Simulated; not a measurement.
# PtB (doublet): PBE, revPBE, r2SCAN, PBE0, B3LYP, wB97M-V, B2PLYP, RPA-PBE over vertical spin and charge gaps, def2-TZVPP

Aim: run PtB (doublet) with these functionals over vertical spin and charge gaps, and hold them against the top wave-function level at the same points.

The runs use an electronic-structure code, Gaussian basis; def2-TZVPP, all electrons in the functionals, frozen cores in the correlation of double hybrids and RPA.

To be run: PBE, revPBE, r2SCAN, PBE0, B3LYP, wB97M-V, B2PLYP, RPA-PBE, at charge 0, doublet; charge 0, quartet; charge 1, singlet; charge 1, triplet (not every functional at every point).

3 further runs of the same task are left out: 3 set aside as unsound or not needed.

### Step 1. The system

The geometry is a PBE0/def2-TZVP stationary point (not a proven minimum). No spin-orbit coupling is included. Elements past krypton take def2 core potentials.

2 atoms, charge 0, spin multiplicity 2.

Atoms are counted from 1 here; the program's logs count them from 0.

Bond lengths: Pt1–B2 1.757 Å.

No dispersion term is added; wB97M-V holds VV10 nonlocal correlation. B3LYP takes the VWN-RPA correlation.

The geometry shown and the zero of energy belong to the point charge 0, doublet. The yardstick, UCCSD(T), and other wave-function levels (R restricted, U unrestricted, valence and pair active spaces) come from earlier runs.

### Step 2. PBE, charge 0, doublet

in.yaml

```yaml
crystal:
  periodic: [false, false, false]
  atoms:
    - {symbol: Pt, position_ang: [0.000000, 0.000000, 0.000000]}
    - {symbol: B, position_ang: [0.000000, 0.000000, 1.757000]}
basis:
  gaussian: {orbitals: def2-TZVPP}
magnetization: {spin_polarized: true, initial_magnetization: 1}
hamiltonian: {xc: {name: PBE}}
output: {orbitals: {seedname: orbitals}}
```

Launch:

```
> dft run in.yaml --threads 1 --pin off --events-out ev --progress --plain --max-ram 4096MiB --backend cpu
```

Log (excerpt; [...] marks lines left out):

```text
Functional definition: PBE
  name "PBE"
  cite "Perdew, Burke & Ernzerhof, Phys. Rev. Lett. 77, 3865 (1996) doi:10.1103/PhysRevLett.77.3865"
  parent pbe
[...]
541 factors; their error is unknown
[...]
mean field -3922.19659941 eV, -144.1380664681 hartree, gradient 4.3e-5 eV, S^2 0.756978; 1 other end points of the search recorded, 0 dependent functions left out
reference -3922.19663215 eV, -144.1380676712 hartree; 12, 11 occupied and 75, 76 virtual orbitals, 541 factors
Total energy: -3922.19663215 eV, -144.1380676712 hartree
```

It took 5 s on 1 thread of AMD EPYC 7R13, shared host.

From the report: ⟨S²⟩ of the determinant 0.757 (pure doublet: 0.75).

### Step 3. PBE, charge 0, quartet

in.yaml, as its differences from that of step 2:

```diff
@@ -7,3 +7,3 @@
   gaussian: {orbitals: def2-TZVPP}
-magnetization: {spin_polarized: true, initial_magnetization: 1}
+magnetization: {spin_polarized: true, initial_magnetization: 3}
 hamiltonian: {xc: {name: PBE}}
```

Same command.

Log (excerpt; [...] marks lines left out):

```text
Functional definition: PBE
  name "PBE"
  cite "Perdew, Burke & Ernzerhof, Phys. Rev. Lett. 77, 3865 (1996) doi:10.1103/PhysRevLett.77.3865"
  parent pbe
[...]
541 factors; their error is unknown
[...]
mean field -3918.96852915 eV, -144.0194370741 hartree, gradient 3.8e-6 eV, S^2 3.758094; 11 other end points of the search recorded, 0 dependent functions left out
reference -3918.96856133 eV, -144.0194382566 hartree; 13, 10 occupied and 74, 77 virtual orbitals, 541 factors
Total energy: -3918.96856133 eV, -144.0194382566 hartree
```

It took 9 s on 1 thread of AMD EPYC 7R13, shared host.

From the report: ⟨S²⟩ of the determinant 3.758 (pure quartet: 3.75).

From charge 0, doublet: +3.228 eV.

### Step 4. PBE, charge 1, singlet

in.yaml, as its differences from that of step 3:

```diff
@@ -7,3 +7,4 @@
   gaussian: {orbitals: def2-TZVPP}
-magnetization: {spin_polarized: true, initial_magnetization: 3}
+total_charge: 1
+magnetization: {spin_polarized: true, initial_magnetization: 0}
 hamiltonian: {xc: {name: PBE}}
```

The command is unchanged.

Log (excerpt; [...] marks lines left out):

```text
Functional definition: PBE
  name "PBE"
  cite "Perdew, Burke & Ernzerhof, Phys. Rev. Lett. 77, 3865 (1996) doi:10.1103/PhysRevLett.77.3865"
  parent pbe
[...]
541 factors; their error is unknown
[...]
mean field -3913.56081283 eV, -143.8207071648 hartree, gradient 7.2e-6 eV, S^2 0.000000; 3 other end points of the search recorded, 0 dependent functions left out
reference -3913.56084431 eV, -143.8207083216 hartree; 11, 11 occupied and 76, 76 virtual orbitals, 541 factors
Total energy: -3913.56084431 eV, -143.8207083216 hartree
```

Run time: 3.8 s. Hardware: 1 thread of AMD EPYC 7R13, shared host.

From the report: ⟨S²⟩ of the determinant 0.000 (pure singlet: 0.00).

From charge 0, doublet: +8.636 eV.

### Step 5. PBE, charge 1, triplet

in.yaml, as its differences from that of step 4:

```diff
@@ -8,3 +8,3 @@
 total_charge: 1
-magnetization: {spin_polarized: true, initial_magnetization: 0}
+magnetization: {spin_polarized: true, initial_magnetization: 2}
 hamiltonian: {xc: {name: PBE}}
```

The command is unchanged.

Log (excerpt; [...] marks lines left out):

```text
Functional definition: PBE
  name "PBE"
  cite "Perdew, Burke & Ernzerhof, Phys. Rev. Lett. 77, 3865 (1996) doi:10.1103/PhysRevLett.77.3865"
  parent pbe
[...]
541 factors; their error is unknown
[...]
mean field -3912.15061777 eV, -143.7688834520 hartree, gradient 4.5e-6 eV, S^2 2.005177; 9 other end points of the search recorded, 0 dependent functions left out
reference -3912.15066133 eV, -143.7688850530 hartree; 12, 10 occupied and 75, 77 virtual orbitals, 541 factors
Total energy: -3912.15066133 eV, -143.7688850530 hartree
```

It took 10 s on 1 thread of AMD EPYC 7R13, shared host.

From the report: ⟨S²⟩ of the determinant 2.005 (pure triplet: 2.00).

From charge 0, doublet: +10.046 eV.

### Step 6. revPBE, charge 0, doublet

in.yaml

```yaml
crystal:
  periodic: [false, false, false]
  atoms:
    - {symbol: Pt, position_ang: [0.000000, 0.000000, 0.000000]}
    - {symbol: B, position_ang: [0.000000, 0.000000, 1.757000]}
basis:
  gaussian: {orbitals: def2-TZVPP}
magnetization: {spin_polarized: true, initial_magnetization: 1}
hamiltonian: {xc: {name: revPBE}}
```

The command is unchanged.

Log (excerpt; [...] marks lines left out):

```text
Functional definition: revPBE
  name "revPBE"
  cite "Zhang & Yang, Phys. Rev. Lett. 80, 890 (1998) doi:10.1103/PhysRevLett.80.890"
  cite "Perdew, Burke & Ernzerhof, Phys. Rev. Lett. 77, 3865 (1996) doi:10.1103/PhysRevLett.77.3865"
[...]
541 factors; their error is unknown
[...]
mean field -3924.38935194 eV, -144.2186486370 hartree, gradient 2.5e-5 eV, S^2 0.757628; 1 other end points of the search recorded, 0 dependent functions left out
reference -3924.38939262 eV, -144.2186501321 hartree; 12, 11 occupied and 75, 76 virtual orbitals, 541 factors
Total energy: -3924.38939262 eV, -144.2186501321 hartree
```

Run time: 4.3 s. Hardware: 1 thread of AMD EPYC 7R13, shared host.

From the report: ⟨S²⟩ of the determinant 0.758 (pure doublet: 0.75).

### Step 7. revPBE, charge 1, singlet

in.yaml, as its differences from that of step 6:

```diff
@@ -7,3 +7,4 @@
   gaussian: {orbitals: def2-TZVPP}
-magnetization: {spin_polarized: true, initial_magnetization: 1}
+total_charge: 1
+magnetization: {spin_polarized: true, initial_magnetization: 0}
 hamiltonian: {xc: {name: revPBE}}
```

The command is unchanged.

Log (excerpt; [...] marks lines left out):

```text
Functional definition: revPBE
  name "revPBE"
  cite "Zhang & Yang, Phys. Rev. Lett. 80, 890 (1998) doi:10.1103/PhysRevLett.80.890"
  cite "Perdew, Burke & Ernzerhof, Phys. Rev. Lett. 77, 3865 (1996) doi:10.1103/PhysRevLett.77.3865"
[...]
541 factors; their error is unknown
[...]
mean field -3915.83375995 eV, -143.9042364305 hartree, gradient 1.4e-5 eV, S^2 0.000000; 3 other end points of the search recorded, 0 dependent functions left out
reference -3915.83379992 eV, -143.9042378997 hartree; 11, 11 occupied and 76, 76 virtual orbitals, 541 factors
Total energy: -3915.83379992 eV, -143.9042378997 hartree
```

It took 3.9 s on 1 thread of AMD EPYC 7R13, shared host.

From the report: ⟨S²⟩ of the determinant 0.000 (pure singlet: 0.00).

From charge 0, doublet: +8.556 eV.

### Step 8. r2SCAN, charge 0, doublet

in.yaml

```yaml
crystal:
  periodic: [false, false, false]
  atoms:
    - {symbol: Pt, position_ang: [0.000000, 0.000000, 0.000000]}
    - {symbol: B, position_ang: [0.000000, 0.000000, 1.757000]}
basis:
  gaussian: {orbitals: def2-TZVPP}
magnetization: {spin_polarized: true, initial_magnetization: 1}
hamiltonian: {xc: {name: r2SCAN}}
output: {forces: true}
```

Same command.

Log (excerpt; [...] marks lines left out):

```text
Functional definition: r2SCAN
  name "r2SCAN"
  cite "Furness, Kaplan, Ning, Perdew & Sun, J. Phys. Chem. Lett. 11, 8208 (2020) doi:10.1021/acs.jpclett.0c02405"
  cite "Furness, Kaplan, Ning, Perdew & Sun, J. Phys. Chem. Lett. 11, 9248 (2020) doi:10.1021/acs.jpclett.0c03077"
  parent r2scan
[...]
541 factors; their error is unknown
[...]
mean field -3922.84992348 eV, -144.1620756848 hartree, gradient 3.0e-5 eV, S^2 0.769655; 1 other end points of the search recorded, 0 dependent functions left out
[...]
reference -3922.84993814 eV, -144.1620762236 hartree; 12, 11 occupied and 75, 76 virtual orbitals, 541 factors
Total energy: -3922.84993814 eV, -144.1620762236 hartree
Atom 0 at     0.000000     0.000000     0.000000 Å, force    -0.000000     0.000000     0.129235 eV/Å
Atom 1 at     0.000000     0.000000     1.757000 Å, force     0.000000    -0.000000    -0.129235 eV/Å
Dipole moment:     0.000000    -0.000000    -0.225112 e Å
```

It took 10 s on 1 thread of AMD EPYC 7R13, shared host.

From the report: ⟨S²⟩ of the determinant 0.770 (pure doublet: 0.75).

### Step 9. r2SCAN, charge 0, quartet

in.yaml, as its differences from that of step 8:

```diff
@@ -7,3 +7,3 @@
   gaussian: {orbitals: def2-TZVPP}
-magnetization: {spin_polarized: true, initial_magnetization: 1}
+magnetization: {spin_polarized: true, initial_magnetization: 3}
 hamiltonian: {xc: {name: r2SCAN}}
```

Launched as before.

Log (excerpt; [...] marks lines left out):

```text
Functional definition: r2SCAN
  name "r2SCAN"
  cite "Furness, Kaplan, Ning, Perdew & Sun, J. Phys. Chem. Lett. 11, 8208 (2020) doi:10.1021/acs.jpclett.0c02405"
  cite "Furness, Kaplan, Ning, Perdew & Sun, J. Phys. Chem. Lett. 11, 9248 (2020) doi:10.1021/acs.jpclett.0c03077"
  parent r2scan
[...]
541 factors; their error is unknown
[...]
mean field -3919.97156538 eV, -144.0562979756 hartree, gradient 1.8e-5 eV, S^2 3.769759; 11 other end points of the search recorded, 0 dependent functions left out
[...]
reference -3919.97157941 eV, -144.0562984913 hartree; 13, 10 occupied and 74, 77 virtual orbitals, 541 factors
Total energy: -3919.97157941 eV, -144.0562984913 hartree
Atom 0 at     0.000000     0.000000     0.000000 Å, force    -0.000000     0.000000    -3.165016 eV/Å
Atom 1 at     0.000000     0.000000     1.757000 Å, force     0.000000    -0.000000     3.165016 eV/Å
Dipole moment:     0.000000     0.000000    -0.245332 e Å
```

It took 20 s on 1 thread of AMD EPYC 7R13, shared host.

From the report: ⟨S²⟩ of the determinant 3.770 (pure quartet: 3.75).

From charge 0, doublet: +2.878 eV.

### Step 10. r2SCAN, charge 1, singlet

in.yaml, as its differences from that of step 9:

```diff
@@ -7,4 +7,4 @@
   gaussian: {orbitals: def2-TZVPP}
-magnetization: {spin_polarized: true, initial_magnetization: 3}
+total_charge: 1
+magnetization: {spin_polarized: true, initial_magnetization: 0}
 hamiltonian: {xc: {name: r2SCAN}}
-output: {forces: true}
```

Same command.

Log (excerpt; [...] marks lines left out):

```text
Functional definition: r2SCAN
  name "r2SCAN"
  cite "Furness, Kaplan, Ning, Perdew & Sun, J. Phys. Chem. Lett. 11, 8208 (2020) doi:10.1021/acs.jpclett.0c02405"
  cite "Furness, Kaplan, Ning, Perdew & Sun, J. Phys. Chem. Lett. 11, 9248 (2020) doi:10.1021/acs.jpclett.0c03077"
  parent r2scan
[...]
541 factors; their error is unknown
[...]
mean field -3914.15964387 eV, -143.8427137997 hartree, gradient 2.0e-6 eV, S^2 0.092673; 7 other end points of the search recorded, 0 dependent functions left out
reference -3914.15965538 eV, -143.8427142225 hartree; 11, 11 occupied and 76, 76 virtual orbitals, 541 factors
Total energy: -3914.15965538 eV, -143.8427142225 hartree
```

Run time: 19 s. Hardware: 1 thread of AMD EPYC 7R13, shared host.

From the report: ⟨S²⟩ of the determinant 0.093 (pure singlet: 0.00).

From charge 0, doublet: +8.690 eV.

### Step 11. r2SCAN, charge 1, triplet

in.yaml, as its differences from that of step 10:

```diff
@@ -8,3 +8,3 @@
 total_charge: 1
-magnetization: {spin_polarized: true, initial_magnetization: 0}
+magnetization: {spin_polarized: true, initial_magnetization: 2}
 hamiltonian: {xc: {name: r2SCAN}}
```

Launched as before.

Log (excerpt; [...] marks lines left out):

```text
Functional definition: r2SCAN
  name "r2SCAN"
  cite "Furness, Kaplan, Ning, Perdew & Sun, J. Phys. Chem. Lett. 11, 8208 (2020) doi:10.1021/acs.jpclett.0c02405"
  cite "Furness, Kaplan, Ning, Perdew & Sun, J. Phys. Chem. Lett. 11, 9248 (2020) doi:10.1021/acs.jpclett.0c03077"
  parent r2scan
[...]
541 factors; their error is unknown
[...]
mean field -3913.00326063 eV, -143.8002174994 hartree, gradient 7.1e-6 eV, S^2 2.013392; 7 other end points of the search recorded, 0 dependent functions left out
reference -3913.00327648 eV, -143.8002180818 hartree; 12, 10 occupied and 75, 77 virtual orbitals, 541 factors
Total energy: -3913.00327648 eV, -143.8002180818 hartree
```

It took 17 s on 1 thread of AMD EPYC 7R13, shared host.

From the report: ⟨S²⟩ of the determinant 2.013 (pure triplet: 2.00).

From charge 0, doublet: +9.847 eV.

### Step 12. PBE0, charge 0, doublet

in.yaml

```yaml
crystal:
  periodic: [false, false, false]
  atoms:
    - {symbol: Pt, position_ang: [0.000000, 0.000000, 0.000000]}
    - {symbol: B, position_ang: [0.000000, 0.000000, 1.757000]}
basis:
  gaussian: {orbitals: def2-TZVPP}
magnetization: {spin_polarized: true, initial_magnetization: 1}
hamiltonian: {xc: {name: PBE0}}
output: {forces: true, orbitals: {seedname: orbitals}}
```

The command is unchanged.

Log (excerpt; [...] marks lines left out):

```text
Functional definition: PBE0
  name "PBE0"
  cite "Adamo & Barone, J. Chem. Phys. 110, 6158 (1999) doi:10.1063/1.478522"
  cite "Perdew, Burke & Ernzerhof, Phys. Rev. Lett. 77, 3865 (1996) doi:10.1103/PhysRevLett.77.3865"
  parent pbe
[...]
572 factors; their error is unknown
[...]
mean field -3920.50772499 eV, -144.0760014779 hartree, gradient 6.4e-5 eV, S^2 0.766221; 0 other end points of the search recorded, 0 dependent functions left out
[...]
reference -3920.50775010 eV, -144.0760024007 hartree; 12, 11 occupied and 75, 76 virtual orbitals, 572 factors
Total energy: -3920.50775010 eV, -144.0760024007 hartree
Atom 0 at     0.000000     0.000000     0.000000 Å, force     0.000000     0.000000     0.109528 eV/Å
Atom 1 at     0.000000     0.000000     1.757000 Å, force    -0.000000    -0.000000    -0.109528 eV/Å
Dipole moment:     0.000000    -0.000000    -0.246565 e Å
```

Run time: 1.9 s. Hardware: 1 thread of AMD EPYC 7R13, shared host.

From the report: ⟨S²⟩ of the determinant 0.766 (pure doublet: 0.75).

### Step 13. PBE0, charge 0, quartet

in.yaml, as its differences from that of step 12:

```diff
@@ -7,3 +7,3 @@
   gaussian: {orbitals: def2-TZVPP}
-magnetization: {spin_polarized: true, initial_magnetization: 1}
+magnetization: {spin_polarized: true, initial_magnetization: 3}
 hamiltonian: {xc: {name: PBE0}}
```

Same command.

Log (excerpt; [...] marks lines left out):

```text
Functional definition: PBE0
  name "PBE0"
  cite "Adamo & Barone, J. Chem. Phys. 110, 6158 (1999) doi:10.1063/1.478522"
  cite "Perdew, Burke & Ernzerhof, Phys. Rev. Lett. 77, 3865 (1996) doi:10.1103/PhysRevLett.77.3865"
  parent pbe
[...]
572 factors; their error is unknown
[...]
mean field -3917.53952270 eV, -143.9669220554 hartree, gradient 5.3e-6 eV, S^2 3.765689; 6 other end points of the search recorded, 0 dependent functions left out
[...]
reference -3917.53954713 eV, -143.9669229534 hartree; 13, 10 occupied and 74, 77 virtual orbitals, 572 factors
Total energy: -3917.53954713 eV, -143.9669229534 hartree
Atom 0 at     0.000000     0.000000     0.000000 Å, force    -0.000000    -0.000000    -3.312616 eV/Å
Atom 1 at     0.000000     0.000000     1.757000 Å, force     0.000000     0.000000     3.312616 eV/Å
Dipole moment:     0.000000     0.000000    -0.298520 e Å
```

Run time: 10 s. Hardware: 1 thread of AMD EPYC 7R13, shared host.

From the report: ⟨S²⟩ of the determinant 3.766 (pure quartet: 3.75).

From charge 0, doublet: +2.968 eV.

(Part 1 of 3 ends here.)
